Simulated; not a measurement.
# SmPb2: what a guessed cell relaxes into, part 2 of 4

The task: take a trial cell of SmPb2 to zero force and stress.

DFT PBE, scalar-relativistic, plane waves, PAW; 4f electrons in the core of a trivalent norm-conserving potential. The steps go on from the part before.

## (4) Relaxation on the finer mesh

The end of the coarse run is made exact in the group found at a tolerance of 0.06 Å and reduced to its primitive cell.

Contents of input.yaml:

```yaml
crystal:
  lattice:
    - [5.4103177131, 0.0, 0.0]
    - [-2.7051588565, 4.6854725821, 0.0]
    - [0.0, 0.0, 3.6637725336]
  atoms:
    - { symbol: Sm, position: [0.0, 0.0, 0.0] }
    - { symbol: Pb, position: [0.6666666667, 0.3333333333, 0.5] }
    - { symbol: Pb, position: [0.3333333333, 0.6666666667, 0.5] }
basis:
  ecutwfc: 690
kpoints:
  mp_grid: { grid: [12, 12, 12] }
hamiltonian:
  xc: pbe
  pseudopotentials:
    kind: paw
    paw: { Sm: "pseudopotentials/pbe/nc/lanthanide_3plus/Sm.nc.paw" }
scf:
  occupations: { method: gaussian, width: 0.1 }
output:
  forces: true
  stress: true
  eigenvalues: true
  write_density: true
  write_potential: true
  elf: true
  volumetric_format: npy
relax:
  adjacent_minimum: "off"
  f_tol: 0.01
  max_steps: 80
  cell: { stress_tol: 0.05 }
```

On the command line:

```console
> dft run input.yaml --threads 1 --pin off --max-ram 2560MiB --backend cpu --events-out ev --progress --plain --runs-dir out
```

Log:

```text
Warning: RAYON_NUM_THREADS=1 ignored (pool sized by the plan → 1); use --threads N
Sm: read from a norm-conserving record beside PAW files; such a site has no one-centre terms, and under a hybrid no exact exchange with its core (scaled_semilocal), whatever hamiltonian.pseudopotentials.frozen_core_exchange says
Engine: dft, aarch64-unknown-linux-gnu
Pseudopotentials: kind: paw
Pseudopotential: Sm, nc, valence charge 11, recommended cutoff 680.284656 eV (normal), <dir>
Pseudopotential: Pb, paw, valence charge 14, recommended cutoff 420 eV (normal), Pb.paw
Functional definition: PBE
  parameter kappa = 0.804
  parameter beta = 0.06672455060314922
  exchange = pbe_x(kappa = kappa, mu = beta*pi^2/3)
  correlation = pbe_c(beta = beta)
Crystal: 3 atoms, lattice volume = 92.876 Å³
Basis set: ecut = 690 eV, 3813 PW (Γ), exchange–correlation on 96×96×64 points (8 copies of the dense FFT grid, shifted against one another)
Bands: 24, of which v1, the nominal top of the filled ones, is band 20 counted from 1 (19 counted from 0)
Symmetry: 24 space group operations
Space group: P6/mmm (ITA 191), of the structure as read, at distance tolerance 4.5e-5 Å
k-points: 133 of 1728
Non-local potential: Sm, projectors of the file, l = 0: 2, l = 1: 2, l = 2: 2, l = 3: 1
Non-local potential: Pb, projectors of the file, l = 0: 2, l = 1: 2, l = 2: 2, l = 3: 2
PAW form: soft (Blöchl's): semilocal exchange-correlation on the pseudo side does not see the compensation charge
PAW one-centre angular grid: Pb, 590 points (default); XC on 64 Gauss nodes
Initial density: superposition of atomic densities (chi_scale 0.1, normalization cell, long waves kept (reshape's long-wave potential 0.00 eV rms))
Initial wavefunctions: pseudopotential atomic-orbital guess
Functional: x = pbe(κ = 0.804, μ = 0.2195149727645171), c = pbe(β = 0.06672455060314922)
SCF iter   1: F=—  HF=-24906.043814 eV  |F-HF|=—  |Δ(HF+E_count)|=         —  Δρ=5.16e-2  dr2=9.41e0  ethr=3.10e-3  ⟨swp⟩=6.2  Hψ=15525  notcnv=0
preconditioner: auto → Kerker (q_TF=auto, 2.361 Å⁻¹)  [metal: Δε(μ)=0.017 eV  Ē_g=13.965 eV  σ=0.100 eV  W_gap=0.10  n_scr=26 (ndim 8)  ℏωp=23.4 eV  f_vac=0.000  D(μ)=2.50/eV (n_scr^D=20)]
SCF iter   2: F=—  HF=-24904.275317 eV  |F-HF|=—  |Δ(HF+E_count)|=    1.77e0  Δρ=2.36e-2  dr2=2.08e0  ethr=3.10e-3  ⟨swp⟩=3.6  Hψ=7748  notcnv=0  defer=8
SCF iter   3: F=—  HF=-24903.784215 eV  |F-HF|=—  |Δ(HF+E_count)|=   4.91e-1  Δρ=5.12e-3  dr2=4.16e-2  ethr=3.10e-3  ⟨swp⟩=3.4  Hψ=6841  notcnv=0  defer=7
SCF iter   4: F=—  HF=-24903.780182 eV  |F-HF|=—  |Δ(HF+E_count)|=   4.03e-3  Δρ=1.97e-3  dr2=3.88e-3  ethr=1.07e-4  ⟨swp⟩=2.7  Hψ=7139  notcnv=0  defer=9
SCF iter   5: F=—  HF=-24903.779491 eV  |F-HF|=—  |Δ(HF+E_count)|=   6.90e-4  Δρ=3.79e-4  dr2=1.98e-4  ethr=9.94e-6  ⟨swp⟩=2.6  Hψ=6025  notcnv=0  defer=9
SCF iter   6: F=—  HF=-24903.779475 eV  |F-HF|=—  |Δ(HF+E_count)|=   1.67e-5  Δρ=1.33e-4  dr2=2.79e-5  ethr=5.09e-7  ⟨swp⟩=2.2  Hψ=5588  notcnv=0  defer=9
SCF iter   7: F=—  HF=-24903.779510 eV  |F-HF|=—  |Δ(HF+E_count)|=   3.49e-5  Δρ=2.55e-5  dr2=9.52e-7  ethr=7.15e-8  ⟨swp⟩=2.2  Hψ=5567  notcnv=0  defer=9
SCF iter   8: F=-24903.779509 eV  HF=-24903.779509 eV  |F-HF|=1.88e-8  |Δ(HF+E_count)|=   2.53e-7  Δρ=7.83e-6  dr2=7.23e-8  ethr=2.56e-10  ⟨swp⟩=13.5  Hψ=34425  notcnv=0
SCF 1 converged in 8 iterations: F = -24903.779509 eV  dr2 = 7.23e-8
  Residual-converged pass: ⟨swp⟩=1.1  Hψ=3735  notcnv=0  max |occ|·‖R‖ = 7.0e-9 eV (tolerance 1.0e-8 eV)  dr2=7.23e-8  dr2_onsite=8.38e-9  max |Δocc| = 3.0e-10
relax step   1: F+E_penalty+E_count = -24903.77950925 eV  Δ(F+E_penalty+E_count) = +0.000e0 eV  max|allowed force component| = 6.708e-17 eV/Å  Δτ_max = 0.0000 Å  P = +0.279 GPa  Ω = 92.876 Å³  (8 SCF iters, dr2 threshold 1.00e-7 eV, accepted)
Crystal: 3 atoms, lattice volume = 93.286 Å³
Basis set: ecut = 690 eV, 3825 PW (Γ), exchange–correlation on 96×96×64 points (8 copies of the dense FFT grid, shifted against one another)
Initial density: handed on by an earlier stage of this run
Initial wavefunctions: those handed on with the density
iter 1 solved again at ethr=1.92e-5 eV; its pass at ethr=3.10e-3 eV (dr2=7.49e-3 eV) is discarded
SCF iter   1: F=—  HF=-24903.801660 eV  |F-HF|=—  |Δ(HF+E_count)|=         —  Δρ=1.80e-3  dr2=7.70e-3  ethr=1.92e-5  ⟨swp⟩=3.0  Hψ=24327  notcnv=0
preconditioner: auto → Kerker (q_TF=auto, 2.359 Å⁻¹)  [metal: Δε(μ)=0.028 eV  Ē_g=15.450 eV  σ=0.100 eV  W_gap=0.16  n_scr=26 (ndim 8)  ℏωp=23.4 eV  f_vac=0.000  D(μ)=1.64/eV (n_scr^D=8)]
SCF iter   2: F=—  HF=-24903.800470 eV  |F-HF|=—  |Δ(HF+E_count)|=   1.19e-3  Δρ=1.03e-3  dr2=2.65e-3  ethr=1.92e-5  ⟨swp⟩=1.2  Hψ=3243  notcnv=0
SCF iter   3: F=—  HF=-24903.799829 eV  |F-HF|=—  |Δ(HF+E_count)|=   6.41e-4  Δρ=1.59e-4  dr2=4.04e-5  ethr=6.80e-6  ⟨swp⟩=2.0  Hψ=4277  notcnv=0
SCF iter   4: F=—  HF=-24903.799860 eV  |F-HF|=—  |Δ(HF+E_count)|=   3.06e-5  Δρ=2.93e-5  dr2=1.74e-6  ethr=1.03e-7  ⟨swp⟩=2.4  Hψ=5799  notcnv=0
SCF iter   5: F=-24903.799860 eV  HF=-24903.799860 eV  |F-HF|=3.30e-8  |Δ(HF+E_count)|=   3.76e-8  Δρ=1.16e-5  dr2=1.37e-7  ethr=7.69e-10  ⟨swp⟩=12.8  Hψ=32496  notcnv=0
SCF 2 converged in 5 iterations: F = -24903.799860 eV  dr2 = 1.37e-7
  Residual-converged pass: ⟨swp⟩=1.0  Hψ=3741  notcnv=0  max |occ|·‖R‖ = 7.1e-9 eV (tolerance 1.0e-8 eV)  dr2=1.37e-7  dr2_onsite=1.01e-10  max |Δocc| = 2.1e-10
relax step   2: F+E_penalty+E_count = -24903.79985997 eV  Δ(F+E_penalty+E_count) = -2.035e-2 eV  max|allowed force component| = 2.220e-16 eV/Å  Δτ_max = 0.0000 Å  P = -0.175 GPa  Ω = 93.286 Å³  energy of the carried Pulay correction = -3.409e-6 eV  (5 SCF iters, dr2 threshold 3.00e-7 eV, accepted)
Crystal: 3 atoms, lattice volume = 91.893 Å³
Basis set: ecut = 690 eV, 3777 PW (Γ), exchange–correlation on 96×96×64 points (8 copies of the dense FFT grid, shifted against one another)
iter 1 solved again at ethr=1.05e-4 eV; its pass at ethr=3.10e-3 eV (dr2=4.08e-2 eV) is discarded
SCF iter   1: F=—  HF=-24903.813434 eV  |F-HF|=—  |Δ(HF+E_count)|=         —  Δρ=3.62e-3  dr2=4.19e-2  ethr=1.05e-4  ⟨swp⟩=2.3  Hψ=21882  notcnv=0
preconditioner: auto → Kerker (q_TF=auto, 2.365 Å⁻¹)  [metal: Δε(μ)=0.017 eV  Ē_g=15.450 eV  σ=0.100 eV  W_gap=0.09  n_scr=26 (ndim 8)  ℏωp=23.6 eV  f_vac=0.000  D(μ)=1.72/eV (n_scr^D=8)]
SCF iter   2: F=—  HF=-24903.806990 eV  |F-HF|=—  |Δ(HF+E_count)|=   6.44e-3  Δρ=1.99e-3  dr2=1.39e-2  ethr=1.05e-4  ⟨swp⟩=1.5  Hψ=3293  notcnv=0
SCF iter   3: F=—  HF=-24903.804594 eV  |F-HF|=—  |Δ(HF+E_count)|=   2.40e-3  Δρ=4.25e-4  dr2=3.20e-4  ethr=3.56e-5  ⟨swp⟩=2.2  Hψ=4755  notcnv=0
SCF iter   4: F=—  HF=-24903.804601 eV  |F-HF|=—  |Δ(HF+E_count)|=   7.74e-6  Δρ=1.60e-4  dr2=9.55e-5  ethr=8.21e-7  ⟨swp⟩=2.4  Hψ=5948  notcnv=0
SCF iter   5: F=—  HF=-24903.804619 eV  |F-HF|=—  |Δ(HF+E_count)|=   1.76e-5  Δρ=6.19e-5  dr2=1.53e-5  ethr=2.45e-7  ⟨swp⟩=2.0  Hψ=4552  notcnv=0
SCF iter   6: F=—  HF=-24903.804617 eV  |F-HF|=—  |Δ(HF+E_count)|=   2.53e-6  Δρ=1.86e-5  dr2=1.35e-6  ethr=3.91e-8  ⟨swp⟩=2.0  Hψ=4994  notcnv=0
SCF iter   7: F=-24903.804616 eV  HF=-24903.804616 eV  |F-HF|=2.65e-8  |Δ(HF+E_count)|=   2.43e-7  Δρ=3.50e-6  dr2=3.47e-8  ethr=7.69e-10  ⟨swp⟩=12.6  Hψ=31803  notcnv=0
SCF 3 converged in 7 iterations: F = -24903.804616 eV  dr2 = 3.47e-8
  Residual-converged pass: ⟨swp⟩=1.0  Hψ=3731  notcnv=0  max |occ|·‖R‖ = 7.0e-9 eV (tolerance 1.0e-8 eV)  dr2=3.47e-8  dr2_onsite=7.41e-10  max |Δocc| = 7.2e-10
relax step   3: F+E_penalty+E_count = -24903.80461625 eV  Δ(F+E_penalty+E_count) = -4.756e-3 eV  max|allowed force component| = 1.110e-16 eV/Å  Δτ_max = 0.0000 Å  P = +0.275 GPa  Ω = 91.893 Å³  energy of the carried Pulay correction = +5.214e-6 eV  (7 SCF iters, dr2 threshold 3.00e-7 eV, accepted)
Crystal: 3 atoms, lattice volume = 92.653 Å³
iter 1 solved again at ethr=1.94e-5 eV; its pass at ethr=3.10e-3 eV (dr2=7.58e-3 eV) is discarded
SCF iter   1: F=—  HF=-24903.808198 eV  |F-HF|=—  |Δ(HF+E_count)|=         —  Δρ=1.47e-3  dr2=7.29e-3  ethr=1.94e-5  ⟨swp⟩=2.6  Hψ=21845  notcnv=0
preconditioner: auto → Kerker (q_TF=auto, 2.362 Å⁻¹)  [metal: Δε(μ)=0.021 eV  Ē_g=15.503 eV  σ=0.100 eV  W_gap=0.12  n_scr=26 (ndim 8)  ℏωp=23.5 eV  f_vac=0.000  D(μ)=1.73/eV (n_scr^D=8)]
SCF iter   2: F=—  HF=-24903.807055 eV  |F-HF|=—  |Δ(HF+E_count)|=   1.14e-3  Δρ=7.93e-4  dr2=2.29e-3  ethr=1.87e-5  ⟨swp⟩=1.4  Hψ=3408  notcnv=0
SCF iter   3: F=—  HF=-24903.806654 eV  |F-HF|=—  |Δ(HF+E_count)|=   4.01e-4  Δρ=1.59e-4  dr2=3.93e-5  ethr=5.87e-6  ⟨swp⟩=2.1  Hψ=4393  notcnv=0
SCF iter   4: F=—  HF=-24903.806694 eV  |F-HF|=—  |Δ(HF+E_count)|=   4.04e-5  Δρ=5.25e-5  dr2=1.00e-5  ethr=1.01e-7  ⟨swp⟩=2.3  Hψ=5892  notcnv=0
SCF iter   5: F=—  HF=-24903.806693 eV  |F-HF|=—  |Δ(HF+E_count)|=   1.83e-6  Δρ=1.92e-5  dr2=1.32e-6  ethr=2.57e-8  ⟨swp⟩=2.0  Hψ=4942  notcnv=0
SCF iter   6: F=-24903.806692 eV  HF=-24903.806692 eV  |F-HF|=1.14e-8  |Δ(HF+E_count)|=   1.97e-7  Δρ=3.19e-6  dr2=2.51e-8  ethr=7.69e-10  ⟨swp⟩=12.2  Hψ=30679  notcnv=0
SCF 4 converged in 6 iterations: F = -24903.806692 eV  dr2 = 2.51e-8
  Residual-converged pass: ⟨swp⟩=1.1  Hψ=3731  notcnv=0  max |occ|·‖R‖ = 7.1e-9 eV (tolerance 1.0e-8 eV)  dr2=2.51e-8  dr2_onsite=1.01e-9  max |Δocc| = 2.3e-10
relax step   4: F+E_penalty+E_count = -24903.80669240 eV  Δ(F+E_penalty+E_count) = -2.076e-3 eV  max|allowed force component| = 7.633e-17 eV/Å  Δτ_max = 0.0000 Å  P = -0.038 GPa  Ω = 92.653 Å³  energy of the carried Pulay correction = +3.390e-7 eV  (6 SCF iters, dr2 threshold 3.00e-7 eV, accepted)
Crystal: 3 atoms, lattice volume = 92.564 Å³
iter 1 solved again at ethr=2.46e-7 eV; its pass at ethr=3.10e-3 eV (dr2=9.61e-5 eV) is discarded
SCF iter   1: F=—  HF=-24903.806714 eV  |F-HF|=—  |Δ(HF+E_count)|=         —  Δρ=1.66e-4  dr2=9.26e-5  ethr=2.46e-7  ⟨swp⟩=3.0  Hψ=20767  notcnv=0
preconditioner: auto → Kerker (q_TF=auto, 2.362 Å⁻¹)  [metal: Δε(μ)=0.014 eV  Ē_g=15.478 eV  σ=0.100 eV  W_gap=0.08  n_scr=26 (ndim 8)  ℏωp=23.5 eV  f_vac=0.000  D(μ)=1.70/eV (n_scr^D=8)]
SCF iter   2: F=—  HF=-24903.806699 eV  |F-HF|=—  |Δ(HF+E_count)|=   1.51e-5  Δρ=8.67e-5  dr2=2.71e-5  ethr=2.37e-7  ⟨swp⟩=1.6  Hψ=3455  notcnv=0
SCF iter   3: F=—  HF=-24903.806693 eV  |F-HF|=—  |Δ(HF+E_count)|=   6.39e-6  Δρ=1.38e-5  dr2=2.44e-7  ethr=6.94e-8  ⟨swp⟩=2.0  Hψ=4468  notcnv=0
SCF iter   4: F=—  HF=-24903.806731 eV  |F-HF|=—  |Δ(HF+E_count)|=   3.85e-5  Δρ=3.88e-6  dr2=3.81e-8  ethr=4.85e-11  ⟨swp⟩=11.8  Hψ=29328  notcnv=0
SCF iter   5: F=-24903.806731 eV  HF=-24903.806731 eV  |F-HF|=4.40e-10  |Δ(HF+E_count)|=   7.46e-9  Δρ=1.28e-6  dr2=1.58e-9  ethr=4.85e-11  ⟨swp⟩=8.1  Hψ=20746  notcnv=0
SCF 5 converged in 5 iterations: F = -24903.806731 eV  dr2 = 1.58e-9
relax step   5: F+E_penalty+E_count = -24903.80673107 eV  Δ(F+E_penalty+E_count) = -3.867e-5 eV  max|allowed force component| = 3.577e-16 eV/Å  Δτ_max = 0.0000 Å  P = -0.002 GPa  Ω = 92.564 Å³  energy of the carried Pulay correction = +9.103e-7 eV  (5 SCF iters, dr2 threshold 1.89e-8 eV, accepted)
Initial wavefunctions: pseudopotential atomic-orbital guess (no wavefunctions were taken with the density)
iter 1 solved again at ethr=6.29e-8 eV; its pass at ethr=3.10e-3 eV (dr2=2.45e-5 eV) is discarded
SCF iter   1: F=—  HF=-24903.806678 eV  |F-HF|=—  |Δ(HF+E_count)|=         —  Δρ=1.34e-5  dr2=8.10e-9  ethr=6.29e-8  ⟨swp⟩=5.3  Hψ=29514  notcnv=0
preconditioner: auto → Kerker (q_TF=auto, 2.362 Å⁻¹)  [metal: Δε(μ)=0.015 eV  Ē_g=15.481 eV  σ=0.100 eV  W_gap=0.09  n_scr=26 (ndim 8)  ℏωp=23.5 eV  f_vac=0.000  D(μ)=1.70/eV (n_scr^D=8)]
SCF iter   2: F=—  HF=-24903.806752 eV  |F-HF|=—  |Δ(HF+E_count)|=   7.37e-5  Δρ=6.89e-6  dr2=2.51e-9  ethr=2.08e-11  ⟨swp⟩=3.5  Hψ=8519  notcnv=0
SCF iter   3: F=—  HF=-24903.806752 eV  |F-HF|=—  |Δ(HF+E_count)|=   1.78e-7  Δρ=3.86e-7  dr2=1.15e-10  ethr=6.45e-12  ⟨swp⟩=2.2  Hψ=5826  notcnv=0
SCF iter   4: F=—  HF=-24903.806752 eV  |F-HF|=—  |Δ(HF+E_count)|=  7.28e-12  Δρ=1.82e-7  dr2=3.12e-11  ethr=1.00e-12  ⟨swp⟩=8.0  Hψ=19508  notcnv=0
SCF iter   5: F=-24903.806752 eV  HF=-24903.806752 eV  |F-HF|=3.64e-12  |Δ(HF+E_count)|=  6.18e-11  Δρ=7.02e-8  dr2=3.36e-12  ethr=1.00e-12  ⟨swp⟩=5.9  Hψ=15378  notcnv=0
SCF 6 converged in 5 iterations: F = -24903.806752 eV  dr2 = 3.36e-12
relax step   6: F+E_penalty+E_count = -24903.80675233 eV  Δ(F+E_penalty+E_count) = -2.126e-5 eV  max|allowed force component| = 4.811e-16 eV/Å  Δτ_max = 0.0000 Å  P = -0.001 GPa  Ω = 92.564 Å³  stress off target by 8.43e-3 GPa  SCF on the basis re-selected at this cell (its energy is not comparable with the rows above)  (5 SCF iters)
basis re-selected at this cell: Δ(F+E_penalty+E_count) = -2.126e-5 eV, ΔP = +0.001 GPa vs the last step (what re-selecting the basis moved, of the pressure what is left beyond the Pulay correction that the steps carried, after the strain that the cell walked since its last selection, with what the two solves' SCF thresholds leave and, on support functions, any second-order correction that the steps lacked; it is no measure of the basis error at this ecutwfc). This SCF's stress stands 8.43e-3 GPa from its target on what of the cell is left free (relax.cell.stress_tol is 5.00e-2 GPa) and its largest allowed force component is 4.81e-16 eV/Å (relax.f_tol is 1.00e-2 eV/Å): within both
SCF converged after 5 iterations
Free energy (F): -24903.806752 eV
Harris-Foulkes:  -24903.806752 eV  (|F-HF|=3.64e-12)
Internal energy: -24903.798229 eV  (E = F + TS)
E sigma→0 (E₀):  -24903.802491 eV
Entropy (-TS):   -0.008523 eV (-2.841 meV/atom)
Fermi energy:    11.221011 eV
--- Per-component energies (eV) ---
  E_band       = -155.920706
  E_kinetic    = 838.707769
  E_local      = -2559.126836  (includes V_loc(G=0)·N_el)
  E_nonlocal   = 731.856633
  E_hartree    = 979.489909
  E_xc         = -712.421156
  E_vxc        = -451.140459  (∫ρ·V_xc dr)
  E_paw        = -20814.492740  (= ΣΔE_a)
  E_vpaw       = -675.197535  (= ΣTr[D̂ρ^β])
  E_aug_tail   = -0.000002  (compensation charges beyond the density's cutoff)
  E_ewald      = -3367.811806
  E_smearing   = -0.008523  (= −TS)
  E_closure    = -0.000000  (closes the sum)
  Σ components = -24903.806752   (vs F -24903.806752, Δ=0.00e0)
--- Forces (eV/Å), atoms counted from 1 ---
  atom   1  Sm     0.00000000     0.00000000     0.00000000
  atom   2  Pb     0.00000000     0.00000000     0.00000000
  atom   3  Pb    -0.00000000    -0.00000000    -0.00000000
  max |Σ_I F_I| component: 1.11e-16 eV/Å
--- Stress (GPa, compression-positive) ---
        0.002967       0.000000       0.000000
        0.000000       0.002967      -0.000000
        0.000000      -0.000000      -0.008434
  P = ⅓ Tr σ = -0.0008 GPa (-0.008 kbar)
--- Band table (eV; the first three rows and the last of 133) ---
  k-point 0: bands = ["-30.6813", "-10.1087", "-10.1087", "-9.6569", "-5.7948", "-5.6600", "-5.6600", "-5.5743", "-5.5743", "-5.5697", "-5.4905", "-5.4905", "-5.4454", "-5.4454", "0.3190", "4.5134", "8.2353", "8.2353", "10.2784", "11.9322", "11.9322", "14.1900", "14.2820", "14.3753"]
  k-point 1: bands = ["-30.6785", "-10.1038", "-10.1038", "-9.6998", "-5.7800", "-5.6594", "-5.6594", "-5.5814", "-5.5814", "-5.5520", "-5.4910", "-5.4910", "-5.4498", "-5.4498", "0.4006", "4.5826", "8.3265", "8.3265", "10.4716", "11.7794", "11.7794", "12.8242", "14.5019", "14.5019"]
  k-point 2: bands = ["-30.6707", "-10.0904", "-10.0904", "-9.8150", "-5.7395", "-5.6578", "-5.6578", "-5.6008", "-5.6008", "-5.5035", "-5.4923", "-5.4923", "-5.4619", "-5.4619", "0.6396", "4.7877", "8.5956", "8.5956", "10.6815", "11.4080", "11.4080", "11.6806", "14.8447", "14.8447"]
  k-point 132: bands = ["-30.6386", "-10.2541", "-10.0402", "-10.0402", "-5.7975", "-5.7033", "-5.6576", "-5.6576", "-5.5928", "-5.5928", "-5.4976", "-5.3522", "-5.3522", "-5.3194", "3.3521", "3.3521", "8.6409", "8.6409", "9.0776", "11.1895", "11.1895", "12.0924", "13.6602", "13.6602"]
--- Relaxed structure (5 steps of the walk, 5 accepted, 1 SCFs on fresh bases) ---
  F+E_penalty+E_count = -24903.80675233 eV   max|allowed force component| = 4.811e-16 eV/Å   (the final SCF, on the basis selected at the relaxed cell)
  cell:  # Å, volume = 92.5637 Å³
    - [5.5111744614000475, -2.9405686565644194e-11, 1.1143096789330108e-29]
    - [-2.755587230674558, 4.772817088275165, -1.8092272213048708e-18]
    - [-2.4929912065362992e-33, -1.4147125789975985e-18, 3.519018519028123]
  atoms:
    - { symbol: Sm, position: [2.2442016935700965e-35, -5.880196145151841e-34, -3.7092061506874214e-68] }
    - { symbol: Pb, position: [0.6666666666666666, 0.33333333333333337, 0.5] }
    - { symbol: Pb, position: [0.33333333333333337, 0.6666666666666667, 0.5] }
```

Wall time 3.9 min (1 thread of Arm Neoverse V1, shared host); peak memory 0.74 GiB.

The steps of the relaxation:

```
step  energy from step 1 (eV/cell)  largest force component (eV/Å)  pressure (GPa)  volume (Å³)
   1                        0.0000                          0.0000            0.28        92.88
   2                       -0.0204                          0.0000           -0.18        93.29
   3                       -0.0251                          0.0000            0.27        91.89
   4                       -0.0272                          0.0000           -0.04        92.65
   5                       -0.0272                          0.0000            0.00        92.56
   6                       -0.0272                          0.0000            0.00        92.56
```

Step 1 is the start. Step 6 repeats the geometry before it on a plane-wave basis chosen anew for that cell, so its energy need not be comparable with the rows above.

|  | before | after | change |
| --- | --- | --- | --- |
| a (Å) | 5.410 | 5.511 | +1.9 % |
| b (Å) | 5.410 | 5.511 | +1.9 % |
| c (Å) | 3.664 | 3.519 | -4.0 % |
| volume (Å³/atom) | 30.96 | 30.85 | -0.3 % |
| shortest distance (Å) | 3.124 | 3.182 | +1.9 % |
| space group (0.01 Å) | P6/mmm | P6/mmm | same |

Forces and stress were held to the start's 24 operations: a distortion of lower symmetry was not tested.

Density in a lattice plane of the grid's cell (edges 5.51 and 5.51 Å, at 0.500 of the third edge), which holds Pb.

Ten even steps from ' ' (0.10 e/Å³) to '@' (9.54 e/Å³):
```
                                                
                                                
                    ..                          
              ..::::::::..                      
            ..--++**++--..                      
          ..--**@@%%**--..                      
        ..::++@@@@##==::                        
        ..--++##**==::                          
        ..::----::..                            
          ......                  ......        
                              ..::----::..      
                            ::==**##++--..      
                          ::==##@@@@++::..      
                        ..--**%%@@**--..        
                        ..--++**++--..          
                        ..::::::::..            
                            ..                  
                                                
                                                
                                                
```
Columns run along the first of these edges and rows up along the second, over one cell in 24 and 20 even steps from the bottom left corner. Atoms in the plane (fractional): Pb at (0.67, 0.33), Pb at (0.33, 0.67).

ELF in the same plane.

Ten even steps from ' ' (0.00) to '@' (0.40):
```
****##%%%%@@@@%%##############%%%%@@@@%%##******
**##%%@@@@@@@@%%%%%%%%%%%%%%%%@@@@@@@@%%####****
##%%@@@@@@@@@@@@@@@@@@@@@@@@@@@@@@@@@@%%%%######
%%@@@@@@@@@@@@@@##****##@@@@@@@@@@@@@@@@%%%%%%%%
@@@@@@@@@@@@@@++::....++@@@@@@@@@@@@@@@@@@@@@@@@
%%%%%%%%@@%%==      ..++@@@@%%%%%%%%@@@@@@@@@@@@
####%%@@@@**..      --%%@@%%######%%@@@@@@@@@@%%
**##%%@@%%++..  ..--##@@%%##**##%%%%@@@@@@@@%%##
****%%@@@@**====**%%@@%%##****##%%@@@@@@@@%%%%##
****%%@@@@@@@@@@@@@@%%******%%@@@@@@@@@@@@@@%%**
**##%%%%@@@@@@@@%%##****##%%@@%%**====**@@@@%%**
**##%%@@@@@@@@%%%%##**##%%@@##--..  ..++%%@@%%##
##%%@@@@@@@@@@%%######%%@@%%--      ..**@@@@%%##
%%@@@@@@@@@@@@%%%%%%%%@@@@++..      ==%%@@%%%%%%
@@@@@@@@@@@@@@@@@@@@@@@@@@++....::++@@@@@@@@@@@@
%%%%%%%%%%@@@@@@@@@@@@@@@@##****##@@@@@@@@@@@@@@
########%%%%@@@@@@@@@@@@@@@@@@@@@@@@@@@@@@@@@@%%
******####%%@@@@@@@@%%%%%%%%%%%%%%%%@@@@@@@@%%##
********##%%@@@@%%%%##############%%@@@@%%%%##**
++****##%%@@@@%%####**********####%%@@@@%%##****
```
Columns run along the first of these edges and rows up along the second, over one cell in 24 and 20 even steps from the bottom left corner. Atoms in the plane (fractional): Pb at (0.67, 0.33), Pb at (0.33, 0.67).

Both are smooth fields of the valence electrons: close to the nuclei they are not physical.

(Part 2 of 4 ends here.)
